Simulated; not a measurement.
# Ti5Al2C3: a two-dimensional strain map, part 3 of 3

Aim: for Ti5Al2C3, strain the cell in the xy plane and along z independently.

DFT PBE, scalar-relativistic, plane waves, PAW.

### 15 Variant: mp_grid.grid [15, 15, 15], hubbard.sites [{species: Ti, l: d, u_eff: 5.0}], hubbard.double_counting fll, occupations.width 0.2

Input file input.yaml:

```yaml
crystal:
  lattice:
    - [1.5830606594, 0.9139804978, 16.6904459656]
    - [-1.5830606594, 0.9139804978, 16.6904459656]
    - [0.0, -1.8279609956, 16.6904459656]
  atoms:
    - { symbol: Ti, position: [0.5, 0.5, 0.5] }
    - { symbol: Ti, position: [0.7846217765, 0.7846217765, 0.7846217765] }
    - { symbol: Ti, position: [0.6902067761, 0.6902067761, 0.6902067761] }
    - { symbol: Ti, position: [0.3097932239, 0.3097932239, 0.3097932239] }
    - { symbol: Ti, position: [0.2153782235, 0.2153782235, 0.2153782235] }
    - { symbol: Al, position: [0.5961124744, 0.5961124744, 0.5961124744] }
    - { symbol: Al, position: [0.4038875256, 0.4038875256, 0.4038875256] }
    - { symbol: C, position: [0.8599649495, 0.8599649495, 0.8599649495] }
    - { symbol: C, position: [0.1400350505, 0.1400350505, 0.1400350505] }
    - { symbol: C, position: [0.0, 0.0, 0.0] }
basis:
  ecutwfc: 420
kpoints:
  mp_grid: { grid: [15, 15, 15] }
hamiltonian:
  xc: pbe
  hubbard: { sites: [{ species: Ti, l: d, u_eff: 5.0 }], double_counting: fll }
scf:
  occupations: { method: gaussian, width: 0.2 }
output:
  forces: true
  eigenvalues: true
  stress: true
```

Started as:

```sh
$ dft run input.yaml --threads 2 --pin off --max-ram 5120MiB --backend cpu --events-out ev --progress --plain --runs-dir out
```

The program printed, shortened:

```text
Warning: RAYON_NUM_THREADS=2 ignored (pool sized by the plan → 2); use --threads N
[...]
Ti: projections on atomic orbitals take those of the free atom [Ne] 3s2 3p6 3d2 4s2, of charge +0.00 (hamiltonian.pseudopotentials.projection_atoms); the dataset's partial waves leave at most 4.1e-7 of an orbital's norm unspanned inside its sphere
[...]
  atom   5  Ti     0.00000000    -0.00000000    -0.16692831
  atom   6  Al     0.00000000     0.00000000     0.03600452
  atom   7  Al     0.00000000    -0.00000000    -0.03600452
  atom   8  C      0.00000000     0.00000000     0.06143069
[...]
--- Stress (GPa, compression-positive) ---
       -8.730312       0.000000       0.000000
        0.000000      -8.730312       0.000000
        0.000000       0.000000      -7.639379
  P = ⅓ Tr σ = -8.3667 GPa (-83.667 kbar)
--- Band table (eV; the first three rows and the last of 344) ---
[...]
Occupation matrices written to <dir>
```

Run time: 2.5 min. Hardware: 2 threads of Intel Xeon at 2.70GHz, shared host; peak memory 3.7 GiB.

```
    run     ending                                              energy change  pressure (GPa)  gap (eV)  force (eV/Å)  cycles     time
step 14  converged                                                          0           -12.8      0.00          0.76       7     47 s
variant  converged  +2.41 eV/atom (σ→0) (U changed: no physical gain or loss)            -8.4      0.00          0.17      12  2.5 min
```

Changing the k-point mesh, Hubbard U and smearing moves the energy by +2.41 eV/atom (σ→0 values), and the pressure goes from -12.8 to -8.4 GPa and the largest force goes from 0.76 to 0.17 eV/Å. The U term adds an energy of its own, so the shift says nothing about which run is better. Cost: 12 SCF cycles against 7, 2.5 min against 47 s.

### 16 Point p = -0.030, q = -0.015

Input file input.yaml:

```yaml
crystal:
  lattice:
    - [1.4908435336, 0.8607389154, 15.9612517244]
    - [-1.4908435336, 0.8607389154, 15.9612517244]
    - [0.0, -1.7214778308, 15.9612517244]
  atoms:
    - { symbol: Ti, position: [0.5, 0.5, 0.5] }
    - { symbol: Ti, position: [0.7846217765, 0.7846217765, 0.7846217765] }
    - { symbol: Ti, position: [0.6902067761, 0.6902067761, 0.6902067761] }
    - { symbol: Ti, position: [0.3097932239, 0.3097932239, 0.3097932239] }
    - { symbol: Ti, position: [0.2153782235, 0.2153782235, 0.2153782235] }
    - { symbol: Al, position: [0.5961124744, 0.5961124744, 0.5961124744] }
    - { symbol: Al, position: [0.4038875256, 0.4038875256, 0.4038875256] }
    - { symbol: C, position: [0.8599649495, 0.8599649495, 0.8599649495] }
    - { symbol: C, position: [0.1400350505, 0.1400350505, 0.1400350505] }
    - { symbol: C, position: [0.0, 0.0, 0.0] }
basis:
  ecutwfc: 420
kpoints:
  mp_grid: { grid: [12, 12, 12] }
hamiltonian:
  xc: pbe
scf:
  occupations: { method: gaussian, width: 0.15 }
output:
  forces: true
  stress: true
  eigenvalues: true
```

Started as:

```sh
$ dft run input.yaml --threads 2 --pin off --max-ram 5120MiB --backend cpu --events-out ev --progress --plain --runs-dir out
```

The program printed, shortened:

```text
[...]
SCF converged after 8 iterations
Free energy (F): -14333.270604 eV
[...]
E sigma→0 (E₀):  -14333.250837 eV
Entropy (-TS):   -0.039535 eV (-3.953 meV/atom)
Fermi energy:    12.996261 eV
[...]
--- Forces (eV/Å), atoms counted from 1 ---
  atom   1  Ti    -0.00000000     0.00000000     0.00000000
  atom   2  Ti     0.00000000    -0.00000000    -0.76689253
  atom   3  Ti     0.00000000    -0.00000000     0.70656822
[...]
  atom   5  Ti     0.00000000     0.00000000     0.76689253
  atom   6  Al     0.00000000    -0.00000000    -0.02239885
  atom   7  Al     0.00000000     0.00000000     0.02239885
  atom   8  C     -0.00000000    -0.00000000    -0.22071973
[...]
--- Stress (GPa, compression-positive) ---
       16.675642       0.000000       0.000000
        0.000000      16.675642      -0.000000
        0.000000      -0.000000      12.728256
  P = ⅓ Tr σ = 15.3598 GPa (153.598 kbar)
--- Band table (eV; the first three rows and the last of 189) ---
[...]
```

It took 42 s on 2 threads of Intel Xeon at 2.70GHz, shared host; peak memory 1 GiB.

### 17 Variant: xc pbesol

input.yaml, as its differences from that of step 16:

```diff
@@ -21,3 +21,3 @@
 hamiltonian:
-  xc: pbe
+  xc: pbesol
 scf:
@@ -26,3 +26,3 @@
   forces: true
+  eigenvalues: true
   stress: true
-  eigenvalues: true
```

Started as:

```sh
$ dft run input.yaml --threads 2 --pin off --max-ram 5120MiB --backend cpu --events-out ev --progress --plain --runs-dir out
```

The program printed, shortened:

```text
Warning: RAYON_NUM_THREADS=2 ignored (pool sized by the plan → 2); use --threads N
[...]
Pseudopotentials: kind: paw
Pseudopotential: Ti, paw, valence charge 12, recommended cutoff 420 eV (normal), Ti.paw
Pseudopotential: Al, paw, valence charge 3, recommended cutoff 420 eV (normal), Al.paw
Pseudopotential: C, paw, valence charge 4, recommended cutoff 420 eV (normal), C.paw
Functional definition: PBEsol
[...]
Crystal: 10 atoms, lattice volume = 122.891 Å³
[...]
  atom   5  Ti     0.00000000     0.00000000     0.51931118
  atom   6  Al     0.00000000    -0.00000000    -0.02190507
  atom   7  Al     0.00000000     0.00000000     0.02190507
  atom   8  C      0.00000000    -0.00000000    -0.22121259
[...]
--- Stress (GPa, compression-positive) ---
       11.330263       0.000000      -0.000000
        0.000000      11.330263      -0.000000
        0.000000      -0.000000       7.501112
  P = ⅓ Tr σ = 10.0539 GPa (100.539 kbar)
--- Band table (eV; the first three rows and the last of 189) ---
[...]
```

Wall time 42 s (2 threads of Intel Xeon at 2.70GHz, shared host); peak memory 1 GiB.

```
    run     ending   energy change  pressure (GPa)  gap (eV)  force (eV/Å)  cycles  time
step 16  converged               -            15.4      0.00          0.77       8  42 s
variant  converged  not comparable            10.1      0.00          0.52       8  42 s
```

A change of functional puts the total energy on another scale; the pressure goes from 15.4 to 10.1 GPa and the largest force goes from 0.77 to 0.52 eV/Å. At this fixed cell a lower pressure means that this functional prefers a smaller volume than the reference.

### 18 At p = -0.030, q = 0.015

input.yaml, as its differences from that of step 16:

```diff
@@ -2,5 +2,5 @@
   lattice:
-    - [1.4908435336, 0.8607389154, 15.9612517244]
-    - [-1.4908435336, 0.8607389154, 15.9612517244]
-    - [0.0, -1.7214778308, 15.9612517244]
+    - [1.4908435336, 0.8607389154, 16.4473812186]
+    - [-1.4908435336, 0.8607389154, 16.4473812186]
+    - [0.0, -1.7214778308, 16.4473812186]
   atoms:
```

Started as:

```sh
$ dft run input.yaml --threads 2 --pin off --max-ram 5120MiB --backend cpu --events-out ev --progress --plain --runs-dir out
```

The program printed, shortened:

```text
Warning: RAYON_NUM_THREADS=2 ignored (pool sized by the plan → 2); use --threads N
[...]
Pseudopotentials: kind: paw
Pseudopotential: Ti, paw, valence charge 12, recommended cutoff 420 eV (normal), Ti.paw
Pseudopotential: Al, paw, valence charge 3, recommended cutoff 420 eV (normal), Al.paw
Pseudopotential: C, paw, valence charge 4, recommended cutoff 420 eV (normal), C.paw
Functional definition: PBE
[...]
Crystal: 10 atoms, lattice volume = 126.634 Å³
[...]
  atom   5  Ti     0.00000000     0.00000000     0.28649926
  atom   6  Al     0.00000000    -0.00000000    -0.02186024
  atom   7  Al     0.00000000     0.00000000     0.02186024
  atom   8  C      0.00000000    -0.00000000    -0.23880524
[...]
--- Stress (GPa, compression-positive) ---
       12.817726       0.000000       0.000000
        0.000000      12.817726       0.000000
        0.000000       0.000000       0.516672
  P = ⅓ Tr σ = 8.7174 GPa (87.174 kbar)
--- Band table (eV; the first three rows and the last of 189) ---
[...]
```

Run time: 50 s. Hardware: 2 threads of Intel Xeon at 2.70GHz, shared host; peak memory 1 GiB.

### 19 Changed: mp_grid.shift [0.5, 0.5, 0.5], hubbard.sites [{species: Ti, l: d, u_eff: 6.0}], hubbard.double_counting fll

input.yaml, as its differences from that of step 18:

```diff
@@ -19,5 +19,6 @@
 kpoints:
-  mp_grid: { grid: [12, 12, 12] }
+  mp_grid: { grid: [12, 12, 12], shift: [0.5, 0.5, 0.5] }
 hamiltonian:
   xc: pbe
+  hubbard: { sites: [{ species: Ti, l: d, u_eff: 6.0 }], double_counting: fll }
 scf:
@@ -26,3 +27,3 @@
   forces: true
+  eigenvalues: true
   stress: true
-  eigenvalues: true
```

Started as:

```sh
$ dft run input.yaml --threads 2 --pin off --max-ram 5120MiB --backend cpu --events-out ev --progress --plain --runs-dir out
```

The program printed:

```text
Warning: RAYON_NUM_THREADS=2 ignored (pool sized by the plan → 2); use --threads N
basis.fft_grid_basis auto: the FFT boxes are laid along the combinations [[1, 0, -1], [0, 1, -1], [0, 0, 1]] of the cell's own vectors, 2.982, 2.982 and 16.537 Å long. The dense box has 20×20×120 points. Along the cell's own vectors, as sized, it would have 120×120×120, 36.00 times as many. Of the 12 symmetry operations that the crystal satisfies within crystal.symmetry.tolerance (time reversal apart; of a slab, those that keep its plane) the dense box along the cell's own vectors carries 12, and the one as laid loses 8 of those. basis.fft_grid_basis: typed keeps the cell's own vectors: state it where this run's energies or levels are differenced outside the engine with another run's, or held beside a run that keeps those vectors.
Ti: projections on atomic orbitals take those of the free atom [Ne] 3s2 3p6 3d2 4s2, of charge +0.00 (hamiltonian.pseudopotentials.projection_atoms); the dataset's partial waves leave at most 4.1e-7 of an orbital's norm unspanned inside its sphere
Al: projections on atomic orbitals take those of the free atom [Ne] 3s2 3p1, of charge +0.00 (hamiltonian.pseudopotentials.projection_atoms); the dataset's partial waves leave at most 3.3e-8 of an orbital's norm unspanned inside its sphere
C: projections on atomic orbitals take those of the free atom [He] 2s2 2p2, of charge +0.00 (hamiltonian.pseudopotentials.projection_atoms); the dataset's partial waves leave at most 3.7e-9 of an orbital's norm unspanned inside its sphere
Engine: dft, x86_64-unknown-linux-gnu
Pseudopotentials: kind: paw
Pseudopotential: Ti, paw, valence charge 12, recommended cutoff 420 eV (normal), Ti.paw
Pseudopotential: Al, paw, valence charge 3, recommended cutoff 420 eV (normal), Al.paw
Pseudopotential: C, paw, valence charge 4, recommended cutoff 420 eV (normal), C.paw
Functional definition: PBE
  parameter kappa = 0.804
  parameter beta = 0.06672455060314922
  exchange = pbe_x(kappa = kappa, mu = beta*pi^2/3)
  correlation = pbe_c(beta = beta)
Crystal: 10 atoms, lattice volume = 126.634 Å³
Basis set: ecut = 420 eV, 2419 PW (Γ), FFT grids on a1−a3, a2−a3, a3, exchange–correlation on 40×40×240 points (8 copies of the dense FFT grid, shifted against one another)
Bands: 49, of which v1, the nominal top of the filled ones, is band 39 counted from 1 (38 counted from 0)
Symmetry: 12 space group operations
Space group: R-3m (ITA 166), of the structure as read, at distance tolerance 5.0e-5 Å
k-points: 182 of 1728
Non-local potential: Ti, projectors of the file, l = 0: 3, l = 1: 2, l = 2: 3, l = 3: 1
Non-local potential: Al, projectors of the file, l = 0: 2, l = 1: 2, l = 2: 1
Non-local potential: C, projectors of the file, l = 0: 2, l = 1: 2, l = 2: 1
PAW form: soft (Blöchl's): semilocal exchange-correlation on the pseudo side does not see the compensation charge
PAW one-centre angular grid: Ti, 590 points (default); XC on 64 Gauss nodes
PAW one-centre angular grid: Al, 110 points (default); XC on 64 Gauss nodes
PAW one-centre angular grid: C, 110 points (default); XC on 64 Gauss nodes
Initial density: superposition of atomic densities (chi_scale 0.1, normalization cell, long waves of neutral atoms under a Hubbard term (reshape's long-wave potential 1.92 eV rms, cloud 2.36 Å wide))
Initial wavefunctions: pseudopotential atomic-orbital guess
Functional: x = pbe(κ = 0.804, μ = 0.2195149727645171), c = pbe(β = 0.06672455060314922)
SCF iter   1: F=—  HF=-14312.100367 eV  |F-HF|=—  |Δ(HF+E_count)|=         —  Δρ=1.46e-1  dr2=4.01e1  ethr=3.10e-3  ⟨swp⟩=5.8  Hψ=36978  notcnv=0
preconditioner: auto → Kerker (q_TF=auto, 2.517 Å⁻¹)  [metal: Δε(μ)=0.008 eV  Ē_g=7.803 eV  σ=0.150 eV  W_gap=0.03  n_scr=36 (ndim 8)  ℏωp=20.3 eV  f_vac=0.000  D(μ)=3.15/eV (n_scr^D=10)]
SCF iter   2: F=—  HF=-14303.492683 eV  |F-HF|=—  |Δ(HF+E_count)|=    8.61e0  Δρ=3.48e-2  dr2=3.91e0  ethr=3.10e-3  ⟨swp⟩=4.0  Hψ=23737  notcnv=0  defer=466
SCF iter   3: F=—  HF=-14303.877422 eV  |F-HF|=—  |Δ(HF+E_count)|=   3.85e-1  Δρ=2.29e-2  dr2=1.65e0  ethr=3.10e-3  ⟨swp⟩=2.2  Hψ=15039  notcnv=0  defer=470
SCF iter   4: F=—  HF=-14304.059433 eV  |F-HF|=—  |Δ(HF+E_count)|=   1.82e-1  Δρ=8.69e-3  dr2=3.65e-1  ethr=2.11e-3  ⟨swp⟩=3.1  Hψ=12012  notcnv=0  defer=470
SCF iter   5: F=—  HF=-14304.055947 eV  |F-HF|=—  |Δ(HF+E_count)|=   3.49e-3  Δρ=5.00e-3  dr2=6.46e-2  ethr=4.69e-4  ⟨swp⟩=2.6  Hψ=13726  notcnv=0  defer=577
SCF iter   6: F=—  HF=-14304.051214 eV  |F-HF|=—  |Δ(HF+E_count)|=   4.73e-3  Δρ=9.65e-4  dr2=2.43e-3  ethr=8.28e-5  ⟨swp⟩=2.0  Hψ=12333  notcnv=0  defer=577
SCF iter   7: F=—  HF=-14304.051518 eV  |F-HF|=—  |Δ(HF+E_count)|=   3.04e-4  Δρ=4.71e-4  dr2=3.07e-4  ethr=3.12e-6  ⟨swp⟩=2.0  Hψ=11091  notcnv=0  defer=577
SCF iter   8: F=—  HF=-14304.051568 eV  |F-HF|=—  |Δ(HF+E_count)|=   5.00e-5  Δρ=2.86e-4  dr2=2.43e-4  ethr=3.94e-7  ⟨swp⟩=2.0  Hψ=15490  notcnv=0  defer=577
SCF iter   9: F=—  HF=-14304.051570 eV  |F-HF|=—  |Δ(HF+E_count)|=   1.53e-6  Δρ=6.78e-5  dr2=1.44e-5  ethr=3.12e-7  ⟨swp⟩=2.0  Hψ=10878  notcnv=0  defer=577
SCF iter  10: F=—  HF=-14304.051572 eV  |F-HF|=—  |Δ(HF+E_count)|=   2.31e-6  Δρ=2.26e-5  dr2=1.03e-6  ethr=1.85e-8  ⟨swp⟩=2.1  Hψ=11470  notcnv=0  defer=577
SCF iter  11: F=—  HF=-14304.051572 eV  |F-HF|=—  |Δ(HF+E_count)|=   3.69e-7  Δρ=1.34e-5  dr2=9.71e-7  ethr=1.33e-9  ⟨swp⟩=2.2  Hψ=12711  notcnv=0  defer=577
SCF iter  12: F=-14304.051572 eV  HF=-14304.051572 eV  |F-HF|=3.89e-8  |Δ(HF+E_count)|=   2.13e-8  Δρ=5.59e-6  dr2=4.75e-8  ethr=1.28e-10  ⟨swp⟩=13.0  Hψ=42019  notcnv=0
SCF 1 converged in 12 iterations: F = -14304.051572 eV  dr2 = 4.75e-8
SCF converged after 12 iterations
Free energy (F): -14304.051572 eV
Harris-Foulkes:  -14304.051572 eV  (|F-HF|=3.89e-8)
Internal energy: -14304.015189 eV  (E = F + TS)
E sigma→0 (E₀):  -14304.033380 eV
Entropy (-TS):   -0.036384 eV (-3.638 meV/atom)
Fermi energy:    13.521034 eV
--- Per-component energies (eV) ---
  E_band       = -726.515847
  E_kinetic    = 1691.632423
  E_local      = -7712.896992  (includes V_loc(G=0)·N_el)
  E_nonlocal   = 126.352791
  E_hartree    = 3442.288706
  E_xc         = -722.634133
  E_vxc        = -861.961305  (∫ρ·V_xc dr)
  E_hubbard    = 28.191135  (on-site DFT+U / exact-exchange correction)
  E_vhub       = 16.143670  (the Hubbard potential's part of the band-sum identity)
  E_paw        = -6463.270662  (= ΣΔE_a)
  E_vpaw       = -870.348980  (= ΣTr[D̂ρ^β])
  E_aug_tail   = 0.000608  (compensation charges beyond the density's cutoff)
  E_ewald      = -4693.679064
  E_smearing   = -0.036384  (= −TS)
  E_closure    = -0.000000  (closes the sum)
  Σ components = -14304.051572   (vs F -14304.051572, Δ=0.00e0)
--- Forces (eV/Å), atoms counted from 1 ---
  atom   1  Ti    -0.00000000     0.00000000     0.00000000
  atom   2  Ti     0.00000000    -0.00000000    -0.98145503
  atom   3  Ti     0.00000000    -0.00000000     1.00828293
  atom   4  Ti     0.00000000     0.00000000    -1.00828293
  atom   5  Ti     0.00000000     0.00000000     0.98145503
  atom   6  Al     0.00000000    -0.00000000     0.02214056
  atom   7  Al     0.00000000     0.00000000    -0.02214056
  atom   8  C      0.00000000    -0.00000000    -0.35051880
  atom   9  C      0.00000000     0.00000000     0.35051880
  atom  10  C     -0.00000000     0.00000000    -0.00000000
  max |Σ_I F_I| component: 4.44e-16 eV/Å
--- Stress (GPa, compression-positive) ---
       19.244588       0.000000       0.000000
        0.000000      19.244588       0.000000
        0.000000       0.000000       9.011725
  P = ⅓ Tr σ = 15.8336 GPa (158.336 kbar)
--- Band table (eV; the first three rows and the last of 182) ---
  k-point 0: bands = ["-44.7387", "-44.6382", "-44.5561", "-44.5309", "-44.5185", "-21.2254", "-21.1801", "-20.8998", "-20.7825", "-20.7401", "-20.7401", "-20.7252", "-20.5978", "-20.5978", "-20.5535", "-20.5535", "-20.5314", "-20.5314", "-20.5289", "-20.5289", "0.6667", "1.3153", "2.1285", "4.9448", "5.0842", "7.5011", "7.8085", "9.8358", "10.3569", "10.3569", "10.5194", "10.6891", "10.6891", "11.4225", "11.4225", "11.6880", "13.9182", "14.2811", "14.4331", "14.4331", "14.4456", "14.4456", "14.8146", "14.8146", "15.1644", "15.1644", "15.9872", "15.9872", "16.4801"]
  k-point 1: bands = ["-44.7340", "-44.6328", "-44.5540", "-44.5268", "-44.5158", "-21.2138", "-21.1708", "-20.9041", "-20.7869", "-20.7617", "-20.7478", "-20.7276", "-20.6248", "-20.6079", "-20.5798", "-20.5602", "-20.5577", "-20.5567", "-20.5383", "-20.5348", "0.7986", "1.4260", "2.2088", "5.0819", "5.2304", "7.6278", "7.9620", "9.7192", "10.1887", "10.3933", "10.4272", "10.7074", "10.7437", "11.3180", "11.4034", "11.6590", "13.9315", "14.1316", "14.2010", "14.3414", "14.5441", "14.5594", "14.7022", "14.7745", "15.0593", "15.1106", "15.9207", "15.9897", "16.4672"]
  k-point 2: bands = ["-44.7209", "-44.6176", "-44.5481", "-44.5156", "-44.5079", "-21.1828", "-21.1462", "-20.9362", "-20.8090", "-20.8013", "-20.7688", "-20.7369", "-20.6895", "-20.6496", "-20.6422", "-20.6338", "-20.6283", "-20.5674", "-20.5572", "-20.5511", "1.1742", "1.7332", "2.4196", "5.4994", "5.6439", "8.0044", "8.3441", "9.5026", "9.6833", "10.3011", "10.4694", "10.5056", "10.7398", "11.3003", "11.3454", "11.6608", "13.5206", "13.6846", "13.9716", "14.3191", "14.5091", "14.7239", "14.8050", "14.8749", "14.9483", "15.1184", "15.7607", "15.9564", "16.4309"]
  k-point 181: bands = ["-44.7340", "-44.6328", "-44.5539", "-44.5268", "-44.5158", "-21.2138", "-21.1708", "-20.9041", "-20.7869", "-20.7617", "-20.7478", "-20.7276", "-20.6248", "-20.6079", "-20.5798", "-20.5602", "-20.5577", "-20.5567", "-20.5383", "-20.5348", "0.7990", "1.4245", "2.2113", "4.9867", "5.3526", "7.3717", "8.3549", "9.3351", "10.3068", "10.3933", "10.5060", "10.7074", "10.8871", "11.3539", "11.4034", "11.4848", "13.9961", "14.1238", "14.2154", "14.2710", "14.5458", "14.5577", "14.7267", "14.7748", "15.0497", "15.1100", "15.9249", "15.9908", "16.4583"]
Occupation matrices written to <dir>
```

Wall time 86 s (2 threads of Intel Xeon at 2.70GHz, shared host); peak memory 2 GiB.

```
    run     ending                                        energy change  pressure (GPa)  gap (eV)  force (eV/Å)  cycles  time
step 18  converged                                                    0             8.7      0.00          0.29       8  50 s
variant  converged  +2.94 eV/atom (U changed: no physical gain or loss)            15.8      0.00          1.01      12  86 s
```

Changing the k-point mesh and Hubbard U moves the energy by +2.94 eV/atom, and the pressure goes from 8.7 to 15.8 GPa and the largest force goes from 0.29 to 1.01 eV/Å. The U term adds an energy of its own, so the shift says nothing about which run is better. Cost: 12 SCF cycles against 8, 86 s against 50 s.

### 20 The scan collected

Energy above the undisturbed cell in meV/atom; points alike by symmetry are filled in, and a dash was not computed:

| p \ q | -0.030 | -0.015 | 0.000 | 0.015 | 0.030 |
| --- | --- | --- | --- | --- | --- |
| -0.030 | 64.0 | 45.2 | 34.1 | 30.1 | 32.7 |
| -0.015 | – | – | – | – | – |
| 0.000 | 13.6 | – | 0.0 | – | 12.4 |
| 0.015 | – | – | – | – | – |
| 0.030 | 29.4 | – | 29.4 | – | 53.1 |

Pressure in GPa:

```csv
p \ q,-0.030,-0.015,0.000,0.015,0.030
-0.030,19.1,15.4,11.9,8.7,5.8
-0.015,–,–,–,–,–
0.000,5.8,–,0.0,–,-4.9
0.015,–,–,–,–,–
0.030,-4.4,–,-9.0,–,-12.8
```

### 21 Results

This closing draws on all 3 parts.

| quantity | value |
| --- | --- |
| highest point | 64.0 meV/atom at (p, q) = (-0.030, -0.030) |
| lowest point away from the origin | 12.4 meV/atom at (0.000, 0.030) |
| step 5, run with mp_grid.grid [10, 10, 10], mixing.algorithm broyden, mixing.beta 0.3, mixing.ndim 16 (against step 4) | -1.1 meV/atom; the largest force goes from 1.02 to 1.00 eV/Å |
| step 10, run with hubbard.sites [{species: Ti, l: d, u_eff: 6.0}], hubbard.double_counting fll, occupations.method cold, occupations.width 0.05, lower_state_search off (against step 9) | +2.90 eV/atom; the pressure goes from -4.9 to 1.4 GPa; the largest force goes from 0.44 to 0.36 eV/Å |
| step 12, run with ecutrho_ratio 9, hubbard.sites [{species: Ti, l: d, u_eff: 4.0}], hubbard.double_counting fll (against step 11) | +1.96 eV/atom; the pressure goes from -4.4 to -0.5 GPa; the largest force goes from 0.21 to 0.63 eV/Å |
| step 15, run with mp_grid.grid [15, 15, 15], hubbard.sites [{species: Ti, l: d, u_eff: 5.0}], hubbard.double_counting fll, occupations.width 0.2 (against step 14) | +2.41 eV/atom; the pressure goes from -12.8 to -8.4 GPa; the largest force goes from 0.76 to 0.17 eV/Å |
| step 17, run with xc pbesol (against step 16) | converged; the pressure goes from 15.4 to 10.1 GPa; the largest force goes from 0.77 to 0.52 eV/Å |
| step 19, run with mp_grid.shift [0.5, 0.5, 0.5], hubbard.sites [{species: Ti, l: d, u_eff: 6.0}], hubbard.double_counting fll (against step 18) | +2.94 eV/atom; the pressure goes from 8.7 to 15.8 GPa; the largest force goes from 0.29 to 1.01 eV/Å |

In words: The undisturbed cell is the lowest computed point. At |p| = |q| = 0.030, points where p and q have the same sign cost 58.5 meV/atom on average, those of opposite sign 31.0: stretching in the plane is cheaper with a contraction along z.
